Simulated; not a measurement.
**CO2 (Cmce): SCF with some post-processing from a Python script**

The task is an SCF with some post-processing, for CO2 (Cmce).

Program: an electronic-structure code through its Python package. Level of theory: DFT LDA, plane waves, PAW. These are calculated values, not measurements.

## 1. Starting point

It takes space group Cmce (No. 64, orthorhombic). Conventional cell: a = 5.272 Å, b = 4.775 Å, c = 6.587 Å, α = 90.00°, β = 90.00°, γ = 90.00°. C (site symmetry 2/m) is surrounded by 2 O at 1.17 Å. O (site symmetry m) has 1 C at 1.17 Å in its first shell of neighbours.

The script holds or builds the structure itself.

## 2. The script

report_co2.py

```python
"""Bonding analysis of CO2."""

from dataclasses import dataclass
from pathlib import Path

import dft as az
import numpy as np
from pymatgen.core import Lattice, Structure
from pymatgen.io.ase import AseAtomsAdaptor


@dataclass
class Settings:
    filling: str = "Fixed"
    mesh: tuple[int, ...] = (5, 5, 3)
    functional: str = "lda"
    scf_tol: float = 1e-08
    max_iterations: int = 200


settings = Settings()

pmg_structure = Structure(
    Lattice([(2.635911, -2.387378, 0.0), (2.635911, 2.387378, 0.0), (0.0, 0.0, 6.587175)]),
    ["C", "C", "O", "O", "O", "O"],
    [
        (0.0, 0.0, 0.0),
        (0.5, 0.5, 0.5),
        (0.806509, 0.193491, 0.891843),
        (0.193491, 0.806509, 0.108157),
        (0.693491, 0.306509, 0.391843),
        (0.306509, 0.693491, 0.608157),
    ],
)
xtal = az.Crystal.from_ase(AseAtomsAdaptor.get_atoms(pmg_structure))

model = (
    xtal.calculation()
    .occupations(settings.filling)
    .eigensolver("davidson", full_accuracy=True)
    .mixing("msr1")
    .kpoints(*settings.mesh, shift=0.5)
    .pseudopotentials("paw")
    .functional(settings.functional)
    .scf(tolerance=settings.scf_tol, max_iterations=settings.max_iterations)
    .band_table()
    .populations()
    .cutoff_correction(756)
    .stress()
)
planned = model.session().plan(threads=1)
facts = planned.describe()
print("plan:", facts["n_bands"], "bands,", len(facts["kpoints_frac"]), "k-points, plane waves", facts["n_pw_range"], "grid", facts["fft_dense"])
done = planned.execute()
summary = done.report

n_atoms = len(summary["lattice"]["sites"])
print("F =", round(summary["free_energy_ev"], 4), "eV for", n_atoms, "atoms")
print("E(sigma -> 0) =", round(summary["energy_sigma0_ev"], 4), "eV, TS =", round(summary["entropy_ts_ev"], 5), "eV")
print("closed by", summary["closed_by"], "after", summary["n_iterations"], "iterations")

# direct or indirect, as far as the mesh can tell
levels = np.array(summary["eigenvalues_ev"])
filled = round(summary["n_electrons"] / 2)
top, bottom = levels[:, filled - 1], levels[:, filled]
print("top of band", filled, "at k =", summary["kpoints_frac"][top.argmax()], f"{top.max():.4f} eV")
print("bottom of band", filled + 1, "at k =", summary["kpoints_frac"][bottom.argmin()], f"{bottom.min():.4f} eV")
print(f"gap by band count {bottom.min() - top.max():.3f} eV, least direct gap {(bottom - top).min():.3f} eV")

files = Path(done.write_results("tables"))
print((files / "populations.tsv").read_text())

table = np.array(summary["eigenvalues_ev"]) - summary["fermi_energy_ev"]
filling = np.array(summary["occupations"])
weights = np.tile(summary["kweights"], len(table) // len(summary["kweights"]))
print("band   lowest  highest (eV from E_F)  electrons")
for band in range(table.shape[1]):
    if table[:, band].max() > -10:
        print(f"{band + 1:4d} {table[:, band].min():8.3f} {table[:, band].max():8.3f} {weights @ filling[:, band]:18.4f}")
print("electrons counted from the table:", round(float(weights @ filling.sum(axis=1)), 5))

# estimate of what a larger basis would gain, without a second SCF
estimate = summary.get("cutoff_correction")
if estimate:
    print("towards {} eV the energy would change by {:.2f} meV/atom".format(estimate["reference_ecutwfc_ev"], 1000 * estimate["energy_ev"] / len(done.lattice.sites)))

# principal values and the von Mises stress of the deviator
principal = np.linalg.eigvalsh(np.array(summary["stress_gpa"]))
mises = np.sqrt(0.5 * sum((principal[i] - principal[i - 1]) ** 2 for i in range(3)))
print("principal stresses (GPa, compression positive):", np.round(principal, 3))
print(f"mean {principal.mean():.3f} GPa, von Mises {mises:.3f} GPa, PV = {principal.mean() * summary['setup']['cell_volume_ang3'] / 160.21766:.4f} eV")
```

## 3. What the engine is handed

The engine receives this input:

```yaml
crystal:
  lattice:
    - [2.635911, -2.387378, 0.0]
    - [2.635911, 2.387378, 0.0]
    - [0.0, 0.0, 6.587175]
  atoms:
    - { symbol: C, position: [0.0, 0.0, 0.0] }
    - { symbol: C, position: [0.5, 0.5, 0.5] }
    - { symbol: O, position: [0.806509, 0.19349100000000002, 0.891843] }
    - { symbol: O, position: [0.19349100000000002, 0.806509, 0.108157] }
    - { symbol: O, position: [0.693491, 0.306509, 0.391843] }
    - { symbol: O, position: [0.306509, 0.693491, 0.608157] }
kpoints:
  mp_grid:
    grid: [5, 5, 3]
    shift: [0.5, 0.5, 0.5]
hamiltonian:
  xc: lda
  pseudopotentials:
    kind: paw
scf:
  max_iter: 200
  convergence:
    dr2_threshold: 1.0e-08
  mixing:
    algorithm: msr1
  occupations:
    method: fixed
  eigensolver:
    kind: davidson
    full_accuracy: true
output:
  populations: true
  stress: true
  cutoff_correction: 756.0
  eigenvalues: true
```

## 4. Launch

Started as:

```console
python report_co2.py
```

What it wrote:

```text
DeckWarning: basis.ecutwfc = 420 eV, auto-derived from the records' recommended cutoffs: set by C (normal level)
DeckWarning: output.stress: scf.convergence.dr2_threshold = 1e-8 eV is looser than the 6e-10 eV advised for a printed stress (1e-10 eV for each atom of the cell: 6). What an SCF threshold leaves in a stress goes as its square root, and in the free energy as the threshold itself, and one [...]
plan: 22 bands, 18 k-points, plane waves [1600, 1640] grid [24, 24, 45]
F = -2703.9726 eV for 6 atoms
E(sigma -> 0) = -2703.9726 eV, TS = 0.0 eV
closed by deck_thresholds after 6 iterations
top of band 16 at k = [-0.5, -0.5, 0.16666666666666666] -1.7936 eV
bottom of band 17 at k = [0.1, 0.1, 0.16666666666666666] 4.9488 eV
gap by band count 6.742 eV, least direct gap 7.263 eV
# site	symbol	l	j	q
# orbitals = lowdin
# n_electrons = 32.000000
# spilling = 0.013842
0	C	0_2S	-	0.742257
0	C	1_2P	-	2.505952
1	C	0_2S	-	0.742257
1	C	1_2P	-	2.505952
2	O	0_2S	-	1.635954
2	O	1_2P	-	4.629207
3	O	0_2S	-	1.635954
3	O	1_2P	-	4.629207
4	O	0_2S	-	1.635954
4	O	1_2P	-	4.629207
5	O	0_2S	-	1.635954
5	O	1_2P	-	4.629207
band   lowest  highest (eV from E_F)  electrons
   5   -5.570   -5.221             2.0000
   6   -5.496   -5.069             2.0000
   7   -4.999   -4.221             2.0000
   8   -4.928   -4.081             2.0000
   9   -4.488   -3.672             2.0000
  10   -4.422   -3.604             2.0000
  11   -4.001   -3.550             2.0000
  12   -4.001   -3.542             2.0000
  13   -0.942   -0.409             2.0000
  14   -0.845   -0.409             2.0000
  15   -0.611   -0.227             2.0000
  16   -0.611    0.000             2.0000
  17    6.742    8.288             0.0000
  18    7.217    8.790             0.0000
  19    7.598    8.859             0.0000
  20    7.609    8.879             0.0000
  21    8.196   11.093             0.0000
  22    8.196   11.814             0.0000
electrons counted from the table: 32.0
towards 756.0 eV the energy would change by -9.22 meV/atom
principal stresses (GPa, compression positive): [-4.17  -3.167 -0.986]
mean -2.775 GPa, von Mises 2.820 GPa, PV = -1.4357 eV
```

(Warnings from the package without file and line, shortened.)

It took 5.1 s on 1 thread of Intel Xeon Platinum 8375C at 2.90GHz (Ice Lake), shared host; peak memory 0.45 GiB.

## 5. The run's own record

From the engine's report, whether the script printed it or not:

```tsv
item	value
SCF cycles in all	6
k-points solved	18
plane waves	1601
bands	22
valence electrons	32
free energy (eV)	-2703.97265
Fermi level (eV)	-1.794
lowest empty less highest filled level on the mesh, by band count (eV)	6.742
pressure (GPa; positive when compressed)	-2.77
```

## 6. Results

```
       quantity                              value
    free energy  -2703.9726 eV (-450.6621 eV/atom)
gap on the mesh                            6.74 eV
       pressure                          -2.77 GPa
```

**Reading.** On the mesh the gap is 6.74 eV; the true edges may lie between its points. Semilocal functionals usually give gaps below the measured ones. The pressure of -2.8 GPa means that the cell would shrink if relaxed at this level. Caveats:
- The structure comes from a database of computed cells and needn't be a stable or known phase.
- Gaps and levels are Kohn-Sham values on a finite set of k-points.
